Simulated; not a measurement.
# W₃N₄ with one H guest: a line through an energy map, part 2 of 2

One line of a two-coordinate grid on W₃N₄ with one H guest (8 atoms in the cell): place of H8 along a2 is varied, at place of H8 along a1 = 0.083.

DFT PBE, scalar-relativistic, plane waves, PAW. Earlier steps stand in the parts before.

## 8. Grid point (1/12, 4/12) of the map's two axes

Contents of input.yaml:

```yaml
crystal:
  lattice:
    - [4.2161894795, 0.0, 0.0]
    - [0.0, 4.2161894795, 0.0]
    - [0.0, 0.0, 4.2161894795]
  atoms:
    - { symbol: W, position: [0.5, 0.5, 0.0] }
    - { symbol: W, position: [0.0, 0.5, 0.5] }
    - { symbol: W, position: [0.5, 0.0, 0.5] }
    - { symbol: "N", position: [0.5, 0.5, 0.5] }
    - { symbol: "N", position: [0.5, 0.0, 0.0] }
    - { symbol: "N", position: [0.0, 0.5, 0.0] }
    - { symbol: "N", position: [0.0, 0.0, 0.5] }
    - { symbol: H, position: [0.1666741342, 0.6666741342, 0.9166741342] }
basis:
  ecutwfc: 420
kpoints:
  mp_grid: { grid: [8, 8, 8] }
hamiltonian:
  xc: pbe
  pseudopotentials: { kind: paw, paw: { folder: soft_1 } }
scf:
  occupations: { method: gaussian, width: 0.15 }
output:
  forces: true
  stress: true
  eigenvalues: true
```

Run with:

```bash
$ dft run input.yaml --threads 4 --pin off --max-ram 8192MiB --backend cpu --events-out ev --progress --plain --runs-dir out
```

What it wrote (excerpt; [...] marks lines left out):

```text
Warning: RAYON_NUM_THREADS=4 ignored (pool sized by the plan → 4); use --threads N
[...]
Pseudopotentials: kind: paw
Pseudopotential: W, paw, valence charge 14, recommended cutoff 420 eV (normal), <dir>
Pseudopotential: N, paw, valence charge 5, recommended cutoff 420 eV (normal), <dir>
Pseudopotential: H, paw, valence charge 1, recommended cutoff 420 eV (normal), <dir>
Functional definition: PBE
[...]
Crystal: 8 atoms, lattice volume = 74.948 Å³
Basis set: ecut = 420 eV, 1419 PW (Γ), exchange–correlation on 60×60×60 points (8 copies of the dense FFT grid, shifted against one another)
Bands: 40, of which v1, the nominal top of the filled ones, is band 32 counted from 1 (31 counted from 0)
Symmetry: 1 space group operations
Space group: P1 (ITA 1), of the structure as read, at distance tolerance 4.2e-5 Å
k-points: 260 of 512 (time reversal used)
[...]
SCF converged after 9 iterations
Free energy (F): -32707.361732 eV
[...]
E sigma→0 (E₀):  -32707.335074 eV
Entropy (-TS):   -0.053316 eV (-6.665 meV/atom)
Fermi energy:    19.145570 eV
[...]
--- Forces (eV/Å), atoms counted from 1 ---
  atom   1  W      3.67075533    -1.67966494     0.94588420
  atom   2  W     -0.49920241    -0.58388910    -1.27627541
  atom   3  W      0.20943843    -0.02884076    -0.20043381
  atom   4  N      0.29186122    -0.14171741    -0.10593876
  atom   5  N      0.16233137     0.08128968     0.12654116
  atom   6  N     -1.37376411    -1.65774799     1.06361234
  atom   7  N     -0.12295057     0.00819756    -0.01458131
  atom   8  H     -2.33846942     4.00242693    -0.53880286
[...]
--- Stress (GPa, compression-positive) ---
       23.965043      -2.851583       2.109555
       -2.851583       6.992629      -0.859028
        2.109554      -0.859028      16.445184
  P = ⅓ Tr σ = 15.8010 GPa (158.010 kbar)
--- Band table (eV; the first three rows and the last of 260) ---
[...]
```

Run time: 24 s. Hardware: 4 threads of Arm Neoverse V1, shared host; peak memory 0.77 GiB.

## 9. The run at (1/12, 5/12) of the map's two axes

Changes to input.yaml since step 8:

```diff
@@ -13,3 +13,3 @@
     - { symbol: "N", position: [0.0, 0.0, 0.5] }
-    - { symbol: H, position: [0.1666741342, 0.6666741342, 0.9166741342] }
+    - { symbol: H, position: [0.0833408009, 0.6666741342, 1.0000074675] }
 basis:
```

Run with:

```bash
$ dft run input.yaml --threads 4 --pin off --max-ram 8192MiB --backend cpu --events-out ev --progress --plain --runs-dir out
```

What it wrote (excerpt; [...] marks lines left out):

```text
Warning: the atoms were moved onto the symmetric positions of the space group found under crystal.symmetry.tolerance 1.0e-5 (fractional; no operation is sought that the atoms, as they stand in a round, miss by more than twice it, and no atom is moved by as much as it), and the run uses [...]
Warning: RAYON_NUM_THREADS=4 ignored (pool sized by the plan → 4); use --threads N
[...]
Pseudopotentials: kind: paw
Pseudopotential: W, paw, valence charge 14, recommended cutoff 420 eV (normal), <dir>
Pseudopotential: N, paw, valence charge 5, recommended cutoff 420 eV (normal), <dir>
Pseudopotential: H, paw, valence charge 1, recommended cutoff 420 eV (normal), <dir>
Functional definition: PBE
[...]
Crystal: 8 atoms, lattice volume = 74.948 Å³
Basis set: ecut = 420 eV, 1419 PW (Γ), exchange–correlation on 60×60×60 points (8 copies of the dense FFT grid, shifted against one another)
Bands: 40, of which v1, the nominal top of the filled ones, is band 32 counted from 1 (31 counted from 0)
Symmetry: 2 space group operations
[...]
SCF iter   9: F=-32706.147413 eV  HF=-32706.147413 eV  |F-HF|=1.98e-8  |Δ(HF+E_count)|=   4.40e-8  Δρ=6.96e-6  dr2=4.86e-8  ethr=1.59e-10  ⟨swp⟩=12.9  Hψ=33371  notcnv=0
[...]
SCF converged after 9 iterations
Free energy (F): -32706.147413 eV
[...]
E sigma→0 (E₀):  -32706.117745 eV
Entropy (-TS):   -0.059336 eV (-7.417 meV/atom)
Fermi energy:    19.139157 eV
[...]
--- Forces (eV/Å), atoms counted from 1 ---
  atom   1  W      1.95738781    -1.25912934     0.00000000
  atom   2  W     -0.45736878    -1.07746212     0.00000000
  atom   3  W      0.09547478    -0.04921631     0.00000000
  atom   4  N      0.09918811    -0.02614123     0.00000000
  atom   5  N      0.01255585    -0.08373096     0.00000000
  atom   6  N     -9.19638864   -18.79675240     0.00000000
  atom   7  N     -0.06383349    -0.09596972     0.00000000
  atom   8  H      7.55303073    21.38863036     0.00000000
[...]
--- Stress (GPa, compression-positive) ---
       26.794417      10.940345       0.000000
       10.940348      28.593139       0.000000
        0.000000       0.000000      18.990382
  P = ⅓ Tr σ = 24.7926 GPa (247.926 kbar)
--- Band table (eV; the first three rows and the last of 170) ---
[...]
```

It took 15 s on 4 threads of Arm Neoverse V1, shared host; peak memory 0.61 GiB.

## 10. Changing settings: ecutwfc left out

Changes to input.yaml since step 9:

```diff
@@ -14,4 +14,2 @@
     - { symbol: H, position: [0.0833408009, 0.6666741342, 1.0000074675] }
-basis:
-  ecutwfc: 420
 kpoints:
@@ -25,3 +23,3 @@
   forces: true
+  eigenvalues: true
   stress: true
-  eigenvalues: true
```

Run with:

```bash
$ dft run input.yaml --threads 4 --pin off --max-ram 8192MiB --backend cpu --events-out ev --progress --plain --runs-dir out
```

What it wrote (excerpt; [...] marks lines left out):

```text
Warning: the atoms were moved onto the symmetric positions of the space group found under crystal.symmetry.tolerance 1.0e-5 (fractional; no operation is sought that the atoms, as they stand in a round, miss by more than twice it, and no atom is moved by as much as it), and the run uses [...]
Warning: RAYON_NUM_THREADS=4 ignored (pool sized by the plan → 4); use --threads N
[...]
Pseudopotentials: kind: paw
Pseudopotential: W, paw, valence charge 14, recommended cutoff 420 eV (normal), <dir>
Pseudopotential: N, paw, valence charge 5, recommended cutoff 420 eV (normal), <dir>
Pseudopotential: H, paw, valence charge 1, recommended cutoff 420 eV (normal), <dir>
Functional definition: PBE
[...]
Crystal: 8 atoms, lattice volume = 74.948 Å³
Basis set: ecut = 420 eV, 1419 PW (Γ), exchange–correlation on 60×60×60 points (8 copies of the dense FFT grid, shifted against one another)
Bands: 40, of which v1, the nominal top of the filled ones, is band 32 counted from 1 (31 counted from 0)
Symmetry: 2 space group operations
[...]
SCF iter   9: F=-32706.147413 eV  HF=-32706.147413 eV  |F-HF|=1.98e-8  |Δ(HF+E_count)|=   4.40e-8  Δρ=6.96e-6  dr2=4.86e-8  ethr=1.59e-10  ⟨swp⟩=12.9  Hψ=33371  notcnv=0
[...]
SCF converged after 9 iterations
Free energy (F): -32706.147413 eV
[...]
E sigma→0 (E₀):  -32706.117745 eV
Entropy (-TS):   -0.059336 eV (-7.417 meV/atom)
Fermi energy:    19.139157 eV
[...]
--- Forces (eV/Å), atoms counted from 1 ---
  atom   1  W      1.95738781    -1.25912934     0.00000000
  atom   2  W     -0.45736878    -1.07746212     0.00000000
  atom   3  W      0.09547478    -0.04921631     0.00000000
  atom   4  N      0.09918811    -0.02614123     0.00000000
  atom   5  N      0.01255585    -0.08373096     0.00000000
  atom   6  N     -9.19638864   -18.79675240     0.00000000
  atom   7  N     -0.06383349    -0.09596972     0.00000000
  atom   8  H      7.55303073    21.38863036     0.00000000
[...]
--- Stress (GPa, compression-positive) ---
       26.794417      10.940345       0.000000
       10.940348      28.593139       0.000000
        0.000000       0.000000      18.990382
  P = ⅓ Tr σ = 24.7926 GPa (247.926 kbar)
--- Band table (eV; the first three rows and the last of 170) ---
[...]
```

Wall time 16 s (4 threads of Arm Neoverse V1, shared host); peak memory 0.61 GiB.

| run | ending | energy change | pressure (GPa) | gap (eV) | force (eV/Å) | cycles | time |
| --- | --- | --- | --- | --- | --- | --- | --- |
| step 9 | converged | 0 | 24.8 | 0.00 | 22.68 | 9 | 15 s |
| variant | converged | 0.0 meV/atom | 24.8 | 0.00 | 22.68 | 9 | 16 s |

The changed keys (ecutwfc) make no visible difference here (energy 0.0 meV/atom).

## 11. The line in numbers

This closing draws on all 2 parts.

```
place of H8 along a2  step  energy (eV)  slope (eV per unit fraction)
               0.000     –         5.74                           −50
               0.083     3         2.47                           −19
               0.167     4         1.50                            −9
               0.250     5         0.86                            −8
               0.333     8         0.00                            −8
               0.417     9         1.21                            32
               0.500     –         1.21                           −32
               0.583     –         0.00                             8
               0.667     –         0.86                             8
               0.750     –         1.50                             9
               0.833     –         2.47                            19
               0.917     –         5.74                            50
```

Energies count from the lowest point of the line. Rows without a step come from runs not printed here or follow by symmetry. Slopes come from the forces (and the stress, where the cell changes), not from differences of energies.

| run | outcome |
| --- | --- |
| step 6, run with ecutwfc 40 Ry/bohr (against step 5) | refused |
| step 10, run with ecutwfc left out (against step 9) | 0.0 meV/atom |

In words: Along the line the energy is lowest at 0.333. The line crosses 2 dips, all of one depth. The highest point computed, at 0.000, lies 5.74 eV above the lowest. This is one cut through a surface in two coordinates; the map's lowest point lies off it. The host is rigid and the atom is kept to this plane, so wells and barriers of the map are not those of diffusion. The runs treat W without spin-orbit coupling. Spin polarisation is off in the runs that give these values; a magnetic solution could lie lower. Where forces pass 15 eV/Å atoms stand far too close, the PAW spheres overlap strongly and those numbers are rough.
